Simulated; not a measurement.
# ZrIr3: LAPW beside PAW, part 2 of 2

The same cell of ZrIr3 is computed with full-potential LAPW, frozen-core PAW and datasets made for this crystal, to set the results side by side.

DFT PBE; a database cell (COD). «Crystal datasets» are all-electron PAW datasets made for this crystal. Earlier steps stand in the parts before.

## Step 3: Frozen-core PAW

The input, input.yaml:

```yaml
crystal:
  lattice:
    - [3.94, 0.0, 0.0]
    - [0.0, 3.94, 0.0]
    - [0.0, 0.0, 3.94]
  atoms:
    - { symbol: Zr, position: [0.0, 0.0, 0.0] }
    - { symbol: Ir, position: [0.0, 0.5, 0.5] }
    - { symbol: Ir, position: [0.5, 0.0, 0.5] }
    - { symbol: Ir, position: [0.5, 0.5, 0.0] }
kpoints:
  mp_grid: { grid: [8, 8, 8] }
  band_path:
    path:
      - [0.0, 0.0, 0.0]
      - [0.0, 0.5, 0.0]
      - [0.5, 0.5, 0.0]
      - [0.0, 0.0, 0.0]
      - [0.5, 0.5, 0.5]
      - [0.0, 0.5, 0.0]
      - [0.5, 0.5, 0.5]
      - [0.5, 0.5, 0.0]
    npoints: 8
scf:
  occupations: { method: fermi_dirac, width: 0.08 }
hamiltonian:
  xc: pbe
  pseudopotentials: { kind: paw }
output:
  forces: true
  stress: true
  eigenvalues: true
  efg: { contact_densities: true }
  populations: true
  bader: true
  dos: { projected: true, de: 0.2, e_range: [-14, 8] }
```

Standard output:

```text
Zr, Ir: output.efg is read without spin–orbit coupling, which moves field gradients at and beside such atoms by some per cent and up to a factor of two; PAW files take it under magnetization.noncollinear and magnetization.spin_orbit
Engine: dft
Pseudopotentials: kind: paw
Pseudopotential: Zr, paw, valence charge 12, recommended cutoff 420 eV (normal)
Pseudopotential: Ir, paw, valence charge 17, recommended cutoff 420 eV (normal)
Functional definition: PBE
  parameter kappa = 0.804
  parameter beta = 0.06672455060314922
  exchange = pbe_x(kappa = kappa, mu = beta*pi^2/3)
  correlation = pbe_c(beta = beta)
Crystal: 4 atoms, lattice volume = 61.163 Å³
Basis set: ecut = 420 eV, 1213 PW (Γ), exchange–correlation on 54×54×54 points (8 copies of the dense FFT grid, shifted against one another)
Bands: 38, of which v1, the nominal top of the filled ones, is band 32 counted from 1 (31 counted from 0)
Symmetry: 48 space group operations
Space group: Pm-3m (ITA 221), of the structure as read, at distance tolerance 3.9e-5 Å
k-points: 35 of 512
Non-local potential: Zr, projectors of the file, l = 0: 3, l = 1: 2, l = 2: 2, l = 3: 2
Non-local potential: Ir, projectors of the file, l = 0: 3, l = 1: 2, l = 2: 2, l = 3: 1
PAW form: soft (Blöchl's): semilocal exchange-correlation on the pseudo side does not see the compensation charge
PAW one-centre angular grid: Zr, 590 points (default); XC on 64 Gauss nodes
PAW one-centre angular grid: Ir, 590 points (default); XC on 64 Gauss nodes
Initial density: superposition of atomic densities (neutral atoms: chi_scale 0, normalization atom), corrected by the library's trained network
Initial wavefunctions: pseudopotential atomic-orbital guess
Functional: x = pbe(κ = 0.804, μ = 0.2195149727645171), c = pbe(β = 0.06672455060314922)
SCF iter   1: F=—  HF=-39992.696329 eV  |F-HF|=—  |Δ(HF+E_count)|=         —  Δρ=6.69e-3  dr2=2.24e-2  ethr=1.77e-3  ⟨swp⟩=5.1  Hψ=4255  notcnv=0
preconditioner: auto → Kerker (q_TF=auto, 2.742 Å⁻¹)  [metal: Δε(μ)=0.018 eV  Ē_g=9.719 eV  σ=0.080 eV  W_gap=0.05  n_scr=18 (ndim 8)  ℏωp=28.9 eV  f_vac=0.000  D(μ)=2.69/eV (n_scr^D=26)]
SCF iter   2: F=—  HF=-39992.696147 eV  |F-HF|=—  |Δ(HF+E_count)|=   1.82e-4  Δρ=3.28e-3  dr2=5.87e-3  ethr=3.56e-5  ⟨swp⟩=1.9  Hψ=1885  notcnv=0  defer=4
SCF iter   3: F=—  HF=-39992.695746 eV  |F-HF|=—  |Δ(HF+E_count)|=   4.01e-4  Δρ=3.99e-4  dr2=1.20e-4  ethr=9.32e-6  ⟨swp⟩=2.1  Hψ=1640  notcnv=0  defer=4
SCF iter   4: F=—  HF=-39992.695739 eV  |F-HF|=—  |Δ(HF+E_count)|=   6.41e-6  Δρ=7.83e-5  dr2=2.88e-6  ethr=1.90e-7  ⟨swp⟩=2.1  Hψ=1764  notcnv=0  defer=4
SCF iter   5: F=—  HF=-39992.695779 eV  |F-HF|=—  |Δ(HF+E_count)|=   3.92e-5  Δρ=1.71e-5  dr2=2.77e-7  ethr=4.56e-9  ⟨swp⟩=2.0  Hψ=1840  notcnv=0  defer=4
SCF iter   6: F=-39992.695779 eV  HF=-39992.695779 eV  |F-HF|=1.11e-9  |Δ(HF+E_count)|=   4.76e-8  Δρ=4.03e-6  dr2=7.85e-9  ethr=1.59e-10  ⟨swp⟩=6.5  Hψ=5009  notcnv=0
SCF 1 converged in 6 iterations: F = -39992.695779 eV  dr2 = 7.85e-9
NSCF: frozen V_eff on 57 k-points
SCF converged after 6 iterations
Free energy (F): -39992.695779 eV
Harris-Foulkes:  -39992.695779 eV  (|F-HF|=1.11e-9)
Internal energy: -39992.637515 eV  (E = F + TS)
E sigma→0 (E₀):  -39992.666647 eV
Entropy (-TS):   -0.058264 eV (-14.566 meV/atom)
Fermi energy:    22.680053 eV
--- Per-component energies (eV) ---
  E_band       = -354.572754
  E_kinetic    = 2208.696649
  E_local      = -4040.964620  (includes V_loc(G=0)·N_el)
  E_nonlocal   = 297.247387
  E_hartree    = 1526.398633
  E_xc         = -969.185521
  E_vxc        = -1096.031573  (∫ρ·V_xc dr)
  E_paw        = -30624.283941  (= ΣΔE_a)
  E_vpaw       = -776.317940  (= ΣTr[D̂ρ^β])
  E_aug_tail   = 0.000211  (compensation charges beyond the density's cutoff)
  E_ewald      = -8390.546312
  E_smearing   = -0.058264  (= −TS)
  E_closure    = -0.000000  (closes the sum)
  Σ components = -39992.695779   (vs F -39992.695779, Δ=0.00e0)
--- Forces (eV/Å), atoms counted from 1 ---
  atom   1  Zr     0.00000000     0.00000000    -0.00000000
  atom   2  Ir     0.00000000     0.00000000    -0.00000000
  atom   3  Ir     0.00000000    -0.00000000    -0.00000000
  atom   4  Ir     0.00000000    -0.00000000    -0.00000000
  max |Σ_I F_I| component: 1.26e-28 eV/Å
--- Stress (GPa, compression-positive) ---
        8.097141       0.000000       0.000000
        0.000000       8.097141       0.000000
        0.000000       0.000000       8.097141
  P = ⅓ Tr σ = 8.0971 GPa (80.971 kbar)
--- PAW observables at the nuclei: V_zz in 10²¹ V/m², potentials from the cell's mean, atoms counted from 1 ---
  atom   1  Zr V_zz =    +0.000000   η = 0.0000   by run symmetry: forbidden
            electrostatic potential = -5940.963583 V   contact ρ = 490534.636198 e/Å³
  atom   2  Ir V_zz =    -3.128713   η = 0.0000   by run symmetry: allowed
            electrostatic potential = -15794.794527 V   contact ρ = 11166174.898804 e/Å³
  atom   3  Ir V_zz =    -3.128713   η = 0.0000   by run symmetry: allowed
            electrostatic potential = -15794.794527 V   contact ρ = 11166174.898804 e/Å³
  atom   4  Ir V_zz =    -3.128713   η = 0.0000   by run symmetry: allowed
            electrostatic potential = -15794.794527 V   contact ρ = 11166174.898804 e/Å³
--- Band table (eV; the first three rows and the last of 35) ---
  k-point 0: bands = ["-69.2535", "-69.2074", "-69.2074", "-26.3399", "-26.3399", "-26.3399", "-26.0692", "-26.0692", "-26.0692", "-25.9324", "-25.9324", "-25.9324", "-25.4661", "-3.5718", "-3.5718", "-3.5718", "13.5822", "16.3409", "16.3409", "16.5532", "16.9476", "16.9476", "16.9476", "20.3666", "20.3666", "20.3666", "22.6331", "22.6331", "23.9588", "24.5412", "24.5412", "24.5412", "25.6983", "25.6983", "25.6983", "27.0303", "27.0303", "28.6443"]
  k-point 1: bands = ["-69.2519", "-69.2089", "-69.2074", "-26.3312", "-26.3312", "-26.3309", "-26.0719", "-26.0719", "-26.0700", "-25.9590", "-25.9387", "-25.9387", "-25.4485", "-3.5934", "-3.5757", "-3.5757", "13.8084", "16.4721", "16.5251", "16.6979", "17.0368", "17.1037", "17.1037", "20.2070", "20.4726", "20.4726", "22.4337", "22.6584", "23.5133", "23.5133", "23.7277", "24.5420", "24.6148", "26.0954", "26.0954", "26.8656", "27.1144", "28.6126"]
  k-point 2: bands = ["-69.2476", "-69.2132", "-69.2073", "-26.3077", "-26.3077", "-26.3042", "-26.0805", "-26.0805", "-26.0719", "-26.0234", "-25.9540", "-25.9540", "-25.4112", "-3.6450", "-3.5852", "-3.5852", "14.4509", "16.7773", "17.0430", "17.1042", "17.2923", "17.5638", "17.5638", "19.7870", "20.7384", "20.7384", "21.8901", "22.0909", "22.0909", "22.6405", "22.7984", "23.1276", "24.5437", "25.5914", "25.5914", "26.4748", "26.6617", "28.5464"]
  k-point 34: bands = ["-69.2226", "-69.2226", "-69.2226", "-26.4854", "-26.2849", "-26.2849", "-26.2849", "-25.9684", "-25.9684", "-25.9281", "-25.9281", "-25.9281", "-25.4561", "-3.6253", "-3.6253", "-3.6253", "16.0547", "16.0547", "16.0547", "17.1430", "19.5629", "19.5629", "19.5629", "20.3039", "20.3039", "20.3039", "20.9355", "20.9355", "22.4974", "23.7772", "23.7772", "23.7772", "24.0092", "24.0092", "24.0092", "26.3566", "26.3566", "26.3566"]
--- Löwdin populations: 4 sites ---
  site symbol       q [e]
     0     Zr     12.0593
     1     Ir     16.7850
     2     Ir     16.7850
     3     Ir     16.7850
  spilling = 0.009298 (of n_electrons = 63.000000)
--- Bader charges: 4 sites ---
  site symbol  charge [e]  shift [e]
     0     Zr      1.7323     0.0014
     1     Ir     -0.5774     0.0005
     2     Ir     -0.5774     0.0005
     3     Ir     -0.5774     0.0005
  estimated error of the sums over rays = 2.2e-4 e
```

Wall time 27 s (1 thread, shared host).

This run gives: pressure 8.10 GPa; no gap; Vzz Zr1 0 (by symmetry or below 0.004), Ir2 -3.13 (η = 0.00) (10²¹ V/m²).

| atom | Bader charge (e) | basin volume (Å³) |
| --- | --- | --- |
| Zr1 | +1.73 | 11.01 |
| Ir2 | -0.58 | 16.72 |

## Step 4: Datasets made for this crystal

input.yaml: that of step 3 with these lines changed.

```diff
@@ -27,3 +27,3 @@
   xc: pbe
-  pseudopotentials: { kind: paw }
+  pseudopotentials: { kind: all_electron, datasets: crystal }
 output:
@@ -33,4 +33 @@
   efg: { contact_densities: true }
-  populations: true
-  bader: true
-  dos: { projected: true, de: 0.2, e_range: [-14, 8] }
```

Standard output:

```text
hamiltonian.pseudopotentials.datasets: crystal makes datasets for this crystal and solves the spheres of its atoms anew in each pass: cutoff 260.0 eV, the density's 1040.0 eV; for an error of 0.50 meV an atom under PBE, 2.0 meV for the cell; an energy difference from a run of another recipe may be off by several times the error for the cell, under r2SCAN by more, where some 0.1 meV an atom stays at smaller errors; Zr in spheres of 1.376 Å, 12 of its electrons in bands; Ir in spheres of 1.376 Å, 17 of its electrons in bands
band count auto-derived: 41 (N_el = 63.0; filled up to band 32; 38 by the electrons, moments and atoms)
Zr, Ir: output.efg is read without spin–orbit coupling, which moves field gradients at and beside such atoms by some per cent and up to a factor of two; PAW files take it under magnetization.noncollinear and magnetization.spin_orbit
[... 2 set-up lines as earlier in the session ...]
Pseudopotential: Zr, paw, valence charge 12, recommended cutoff 260 eV (normal), Koelling and Harmon's equation, gaussian nucleus
Pseudopotential: Ir, paw, valence charge 17, recommended cutoff 260 eV (normal), Koelling and Harmon's equation, gaussian nucleus
[... 5 set-up lines as earlier in the session ...]
Crystal: 4 atoms, lattice volume = 61.163 Å³
Basis set: ecut = 260 eV, 587 PW (Γ), exchange–correlation on 48×48×48 points (8 copies of the dense FFT grid, shifted against one another)
Bands: 41, of which v1, the nominal top of the filled ones, is band 32 counted from 1 (31 counted from 0)
[... 2 set-up lines as earlier in the session ...]
k-points: 35 of 512
Non-local potential: Zr, projectors of the file, l = 0: 2, l = 1: 2, l = 2: 2
Non-local potential: Ir, projectors of the file, l = 0: 2, l = 1: 2, l = 2: 2
[... 1 set-up line as earlier in the session ...]
PAW one-centre angular grid: Zr, 590 points (default); XC on its mesh's 1891 points in the sphere
PAW one-centre angular grid: Ir, 590 points (default); XC on its mesh's 1817 points in the sphere
Initial density: superposition of atomic densities (neutral atoms: chi_scale 0, normalization atom)
[... 2 set-up lines as earlier in the session ...]
iter 1 solved again at ethr=2.95e-2 eV; its pass at ethr=1.00e-1 eV (dr2=1.86e1 eV) is discarded
SCF iter   1: F=—  HF=-1553011.439879 eV  |F-HF|=—  |Δ(HF+E_count)|=         —  Δρ=1.53e-1  dr2=1.92e1  ethr=2.95e-2  ⟨swp⟩=2.0  Hψ=6946  notcnv=0
preconditioner: auto → Kerker (q_TF=auto, 2.742 Å⁻¹)  [metal: Δε(μ)=0.035 eV  Ē_g=11.302 eV  σ=0.080 eV  W_gap=0.11  n_scr=18 (ndim 8)  ℏωp=28.9 eV  f_vac=0.000  D(μ)=2.49/eV (n_scr^D=18)]
SCF iter   2: F=—  HF=-1553008.752878 eV  |F-HF|=—  |Δ(HF+E_count)|=    2.69e0  Δρ=7.38e-2  dr2=4.06e0  ethr=2.95e-2  ⟨swp⟩=2.1  Hψ=2873  notcnv=0
SCF iter   3: F=—  HF=-1553007.667527 eV  |F-HF|=—  |Δ(HF+E_count)|=    1.09e0  Δρ=2.26e-2  dr2=4.41e-1  ethr=6.44e-3  ⟨swp⟩=3.0  Hψ=3225  notcnv=0
SCF iter   4: F=—  HF=-1553007.988580 eV  |F-HF|=—  |Δ(HF+E_count)|=   3.21e-1  Δρ=1.65e-2  dr2=2.48e-1  ethr=7.00e-4  ⟨swp⟩=3.0  Hψ=3029  notcnv=0
iter 5 solved again at ethr=2.32e-5 eV; its pass at ethr=3.93e-4 eV (dr2=1.46e-2 eV) is discarded
SCF iter   5: F=—  HF=-1553007.984409 eV  |F-HF|=—  |Δ(HF+E_count)|=   4.17e-3  Δρ=4.17e-3  dr2=1.43e-2  ethr=2.32e-5  ⟨swp⟩=2.0  Hψ=6020  notcnv=0
SCF iter   6: F=—  HF=-1553007.983584 eV  |F-HF|=—  |Δ(HF+E_count)|=   8.25e-4  Δρ=9.89e-4  dr2=4.21e-4  ethr=2.27e-5  ⟨swp⟩=2.9  Hψ=2608  notcnv=0
SCF iter   7: F=—  HF=-1553007.983642 eV  |F-HF|=—  |Δ(HF+E_count)|=   5.81e-5  Δρ=2.64e-4  dr2=3.92e-5  ethr=6.68e-7  ⟨swp⟩=2.9  Hψ=3064  notcnv=0
SCF iter   8: F=—  HF=-1553007.983620 eV  |F-HF|=—  |Δ(HF+E_count)|=   2.27e-5  Δρ=5.97e-5  dr2=3.03e-6  ethr=6.23e-8  ⟨swp⟩=2.8  Hψ=2596  notcnv=0
SCF iter   9: F=—  HF=-1553007.983620 eV  |F-HF|=—  |Δ(HF+E_count)|=   1.29e-7  Δρ=6.12e-5  dr2=3.14e-6  ethr=4.81e-9  ⟨swp⟩=3.0  Hψ=3070  notcnv=0
SCF iter  10: F=—  HF=-1553007.983619 eV  |F-HF|=—  |Δ(HF+E_count)|=   4.30e-7  Δρ=2.59e-5  dr2=5.95e-7  ethr=4.81e-9  ⟨swp⟩=2.0  Hψ=2551  notcnv=0
SCF iter  11: F=-1553007.983619 eV  HF=-1553007.983619 eV  |F-HF|=1.75e-8  |Δ(HF+E_count)|=   7.59e-8  Δρ=5.65e-6  dr2=2.95e-8  ethr=9.45e-10  ⟨swp⟩=2.2  Hψ=2557  notcnv=0
SCF 1 converged in 11 iterations: F = -1553007.983646 eV  dr2 = 2.95e-8
  Residual-converged pass: ⟨swp⟩=3.2  Hψ=3189  notcnv=0  max |occ|·‖R‖ = 6.7e-6 eV (tolerance 6.7e-6 eV)  dr2=2.91e-8  dr2_onsite=1.06e-8  max |Δocc| = 3.8e-10
NSCF: frozen V_eff on 57 k-points
SCF converged after 11 iterations
Free energy (F): -1553007.983646 eV
Harris-Foulkes:  -1553007.983646 eV  (|F-HF|=1.75e-8)
Internal energy: -1553007.925388 eV  (E = F + TS)
E sigma→0 (E₀):  -1553007.954517 eV
Entropy (-TS):   -0.058258 eV (-14.565 meV/atom)
Past the cutoff: the bands carry plane waves up to 1.75 times it, of which those up to 1.5 times it add -0.000545 eV an atom, each by itself; the spheres take 0.000342 eV an atom off the energy for waves past 1.75 times it
By the cutoff:   a pressure is off by up to 0.008 GPa (1.2 times the spheres' own share and the shells' term, over an atom's volume, and 0.004 GPa: a bound that held against runs at twice the plane waves)
Past the cutoffs: a stress includes 0.0008 GPa for waves and charges beyond them, in addition to the slope of what the spheres take
In the spheres:  the bands' charges fall short by 5.6e-7 e at most (sound up to 1e-3)
Fermi energy:    27.636965 eV
--- Per-component energies (eV) ---
  The terms above E_closure are by the made datasets' own strengths, without shells solved beside the bands.
--- Forces (eV/Å), atoms counted from 1 ---
  atom   1  Zr     0.00000000    -0.00000000     0.00000000
  atom   2  Ir     0.00000000     0.00000000     0.00000000
  atom   3  Ir    -0.00000000     0.00000000     0.00000000
  atom   4  Ir    -0.00000000     0.00000000     0.00000000
  max |Σ_I F_I| component: 2.10e-30 eV/Å
--- Stress (GPa, compression-positive) ---
        8.076164       0.000000       0.000000
       -0.000000       8.076164       0.000000
        0.000000       0.000000       8.076164
  P = ⅓ Tr σ = 8.0762 GPa (80.762 kbar)
--- PAW observables at the nuclei: V_zz in 10²¹ V/m², potentials from the cell's mean, atoms counted from 1 ---
  atom   1  Zr V_zz =    -0.000000   η = 0.0000   by run symmetry: forbidden
            electrostatic potential = -5940.900946 V   contact ρ = 490601.443030 e/Å³
  atom   2  Ir V_zz =    -3.021184   η = 0.0000   by run symmetry: allowed
            electrostatic potential = -15794.744871 V   contact ρ = 11159991.499403 e/Å³
  atom   3  Ir V_zz =    -3.021184   η = 0.0000   by run symmetry: allowed
            electrostatic potential = -15794.744871 V   contact ρ = 11159991.499403 e/Å³
  atom   4  Ir V_zz =    -3.021184   η = 0.0000   by run symmetry: allowed
            electrostatic potential = -15794.744872 V   contact ρ = 11159991.499420 e/Å³
--- Band table (eV; the first three rows and the last of 35) ---
  k-point 0: bands = ["-64.3075", "-64.2614", "-64.2614", "-21.3870", "-21.3870", "-21.3870", "-21.1169", "-21.1169", "-21.1169", "-20.9797", "-20.9797", "-20.9797", "-20.5097", "1.3842", "1.3842", "1.3842", "18.5427", "21.2992", "21.2992", "21.5105", "21.9061", "21.9061", "21.9061", "25.3249", "25.3249", "25.3249", "27.5898", "27.5898", "28.9150", "29.4977", "29.4977", "29.4977", "30.6544", "30.6544", "30.6544", "31.9869", "31.9869"]
  k-point 1: bands = ["-64.3059", "-64.2630", "-64.2614", "-21.3782", "-21.3782", "-21.3780", "-21.1195", "-21.1195", "-21.1177", "-21.0062", "-20.9860", "-20.9860", "-20.4923", "1.3626", "1.3802", "1.3802", "18.7687", "21.4303", "21.4834", "21.6552", "21.9953", "22.0622", "22.0622", "25.1653", "25.4308", "25.4308", "27.3904", "27.6149", "28.4703", "28.4703", "28.6840", "29.4984", "29.5713", "31.0515", "31.0515", "31.8222", "32.0712"]
  k-point 2: bands = ["-64.3016", "-64.2673", "-64.2614", "-21.3548", "-21.3548", "-21.3512", "-21.1281", "-21.1281", "-21.1196", "-21.0704", "-21.0013", "-21.0013", "-20.4552", "1.3110", "1.3707", "1.3707", "19.4108", "21.7355", "22.0013", "22.0616", "22.2507", "22.5223", "22.5223", "24.7451", "25.6961", "25.6961", "26.8470", "27.0485", "27.0485", "27.5969", "27.7553", "28.0842", "29.5002", "30.5481", "30.5481", "31.4316", "31.6190"]
  k-point 34: bands = ["-64.2766", "-64.2766", "-64.2766", "-21.5320", "-21.3324", "-21.3324", "-21.3324", "-21.0154", "-21.0154", "-20.9758", "-20.9758", "-20.9758", "-20.5000", "1.3306", "1.3306", "1.3306", "21.0139", "21.0139", "21.0139", "22.1004", "24.5215", "24.5215", "24.5215", "25.2619", "25.2619", "25.2619", "25.8931", "25.8931", "27.4542", "28.7335", "28.7335", "28.7335", "28.9660", "28.9660", "28.9660", "31.3132", "31.3132"]
```

Run time: 38 s. Hardware: 1 thread, shared host.

This run gives: pressure 8.08 GPa; no gap; Vzz Zr1 0 (by symmetry or below 0.004), Ir2 -3.02 (η = 0.00) (10²¹ V/m²).

| atom | contact density (e/Å³) |
| --- | --- |
| Zr1 | 490601.4 |
| Ir2 | 1.115999e+07 |

## Step 5: Comparison

```
          method  pressure (GPa)  Vzz Ir2 (10²¹ V/m²)  SCF cycles, all passes
            LAPW            8.08                    –                      12
             PAW            8.10                -3.13                       6
crystal datasets            8.08                -3.02                      11
```

## Step 6: Results

This closing draws on all 2 parts.

| quantity | value |
| --- | --- |
| pressure | LAPW 8.08, PAW 8.10, crystal datasets 8.08 GPa |
| gap (LAPW) | none |
| Bader charges (PAW) | Zr1 +1.73, Ir2 -0.58 e |

**Reading.** At this geometry the cell is under compression of 8.1 GPa, so it would expand if let go. With 151 electrons in the bands of a cell, and no spin, a band must be partly filled: it is a metal at this level. Within 0.3 eV of the Fermi level the largest projected share is Ir 5d (77 %). The projection holds only the free atom's occupied shells (Zr 5s, Zr 4d, Ir 6s, Ir 5d in this range). The field gradient at Ir2, the largest by crystal datasets, is -3.13 by PAW and -3.02 by crystal datasets (10²¹ V/m²), within 5 %. No spin–orbit coupling: at heavy atoms the gradients can be off by tens of per cent for that reason. In pressure, PAW differs from LAPW by +0.02 GPa. The price, with the outputs that each input asks for: 2.2 min for LAPW against 27 s for PAW, about 5 to one. Spin-orbit coupling is left out, though the cell holds Ir; in elements this heavy it can shift bands and gaps by tenths of an eV.
